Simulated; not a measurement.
# Molecular dynamics of K₃Tl₂P₂C₂O₁₄, charge -1

input.yaml

```yaml
crystal:
  lattice:
    - [5.660739, 0.0, 0.0]
    - [0.0, 7.326024, 0.0]
    - [-0.218464, 0.0, 10.038504]
  atoms:
    - { symbol: K, position: [0.65670295, 0.00368391, 0.77387143] }
    - { symbol: K, position: [0.28640483, 0.52437488, 0.20421045] }
    - { symbol: K, position: [0.40468446, 0.98697011, 0.1646856] }
    - { symbol: Tl, position: [0.18396542, 0.72916291, 0.58682894] }
    - { symbol: Tl, position: [0.86552958, 0.2262781, 0.39868955] }
    - { symbol: P, position: [0.35753148, 0.23243445, 0.52781361] }
    - { symbol: P, position: [0.73338227, 0.75578134, 0.41683627] }
    - { symbol: C, position: [0.22914021, 0.74110394, 0.86167786] }
    - { symbol: C, position: [0.84292429, 0.23270904, 0.07260469] }
    - { symbol: O, position: [0.97726384, 0.21167768, 0.97845836] }
    - { symbol: O, position: [0.02316603, 0.73945563, 0.79259906] }
    - { symbol: O, position: [0.4148303, 0.70958531, 0.79190634] }
    - { symbol: O, position: [0.24583318, 0.08855726, 0.63258804] }
    - { symbol: O, position: [0.21015673, 0.41583727, 0.53318513] }
    - { symbol: O, position: [0.81229837, 0.80031257, 0.56163037] }
    - { symbol: O, position: [0.63883276, 0.25702196, 0.57171267] }
    - { symbol: O, position: [0.4451609, 0.76511076, 0.41190034] }
    - { symbol: O, position: [0.35172718, 0.17273879, 0.37223547] }
    - { symbol: O, position: [0.78488164, 0.55686903, 0.38248663] }
    - { symbol: O, position: [0.8101318, 0.89438515, 0.31143139] }
    - { symbol: O, position: [0.61916582, 0.22043597, 0.07542718] }
    - { symbol: O, position: [0.95419687, 0.29883396, 0.18908626] }
    - { symbol: O, position: [0.25585809, 0.75062118, -0.01574532] }
total_charge: -1
basis:
  ecutwfc: 420.0
kpoints:
  mp_grid: { grid: [2, 1, 1] }
hamiltonian:
  xc: pbe
  dispersion: d3bj
scf:
  occupations: { method: fermi_dirac, width: 0.05 }
  lower_state_search: "off"
md:
  timestep: 1
  n_steps: 260
  ensemble: nvt_langevin
  temperature: 1440.0
  initial_velocities: maxwell_boltzmann
  seed: 150126
  friction: 0.005
```

Command:

```bash
$ dft run input.yaml --threads 1 --pin off --max-ram 3072MiB --backend cpu --events-out ev --progress --plain --runs-dir out
```

It goes on from the last frame of an earlier run, with new velocities.

Output, in part (step lines):

```
md step     0: t =     0.00 fs  T =  1377.4 K  F+E_penalty+E_count = -37459.16557334 eV  E_kin = 4.094957 eV  (13 SCF iters)
md step     1: t =     1.00 fs  T =  1362.8 K  F+E_penalty+E_count = -37459.17600793 eV  E_kin = 4.051568 eV  (11 SCF iters)
md step     2: t =     2.00 fs  T =  1346.8 K  F+E_penalty+E_count = -37459.09475203 eV  E_kin = 4.004044 eV  (11 SCF iters)
md step     3: t =     3.00 fs  T =  1331.1 K  F+E_penalty+E_count = -37458.94842998 eV  E_kin = 3.957362 eV  (12 SCF iters)
md step     4: t =     4.00 fs  T =  1281.2 K  F+E_penalty+E_count = -37458.76263217 eV  E_kin = 3.809118 eV  (12 SCF iters)
md step     5: t =     5.00 fs  T =  1228.3 K  F+E_penalty+E_count = -37458.57259544 eV  E_kin = 3.651655 eV  (6 SCF iters)
md step     6: t =     6.00 fs  T =  1157.6 K  F+E_penalty+E_count = -37458.41512905 eV  E_kin = 3.441373 eV  (7 SCF iters)
md step     7: t =     7.00 fs  T =  1044.1 K  F+E_penalty+E_count = -37458.30285310 eV  E_kin = 3.104075 eV  (9 SCF iters)
[... lines left out ...]
md step   260: t =   260.00 fs  T =  1301.0 K  F+E_penalty+E_count = -37456.91832107 eV  E_kin = 3.867763 eV  (12 SCF iters)
```

The steps, from the saved trajectory:

```
time (fs)  T (K)  potential energy less start (eV)
      0.0   1377                             0.000
      8.0   1022                             0.937
     16.0   1019                             0.850
     24.0   1053                             0.961
     32.0   1037                             1.060
     40.0   1187                             0.798
     48.0   1137                             1.217
     56.0   1205                             1.417
     64.0   1048                             2.124
     72.0   1271                             1.548
     80.0   1257                             1.932
     88.0   1403                             2.054
     96.0   1399                             2.070
    104.0   1500                             1.813
    112.0   1604                             1.550
    120.0   1392                             2.148
    128.0   1346                             1.880
    136.0   1337                             2.154
    144.0   1172                             2.343
    152.0   1404                             1.510
    160.0   1113                             2.339
    168.0   1349                             1.523
    176.0   1345                             2.590
    184.0   1323                             2.482
    192.0   1546                             1.819
    200.0   1445                             1.859
    208.0   1616                             0.941
    216.0   1292                             2.189
    224.0   1368                             2.263
    232.0   1160                             2.881
    240.0   1442                             2.453
    248.0   1107                             3.045
    256.0   1313                             2.474
```

All steps were run. A run of 0.26 ps of so small a system gives no equilibrium averages. Limits of this set-up: coarse k mesh, charged cell in a uniform background, uncorrected.

Mean squared displacements from the first frame to the last, about the centre of mass: K 1.32 Å², Tl 0.26 Å², P 0.13 Å², C 1.12 Å², O 0.86 Å².

Last frame:

```xyz
23
Lattice="5.6607 0.0000 0.0000 0.0000 7.3260 0.0000 -0.2185 0.0000 10.0385" Properties=species:S:1:pos:R:3
K 4.877 0.231 7.624
K 2.112 3.676 1.935
K 0.955 7.135 1.643
Tl 1.127 5.706 5.937
Tl 4.541 2.134 3.362
P 1.644 2.053 5.521
P 4.100 5.570 4.024
C 1.864 5.009 8.746
C 3.889 1.177 0.459
O 3.788 0.176 9.756
O 0.863 5.591 8.032
O 2.962 4.489 8.191
O 1.057 1.234 6.630
O 1.183 3.568 5.601
O 4.641 5.370 5.558
O 3.194 1.662 5.248
O 2.579 5.316 4.323
O 1.033 1.487 4.101
O 4.699 4.311 3.455
O 4.429 6.811 3.225
O 2.780 1.626 0.742
O 5.074 1.765 1.102
O 1.837 5.262 -0.135
```

Time of the run: 18 min on 1 thread of Intel(R) Xeon(R) Platinum 8488C (Sapphire Rapids), with other jobs on the host, peak memory 0.74 GiB.
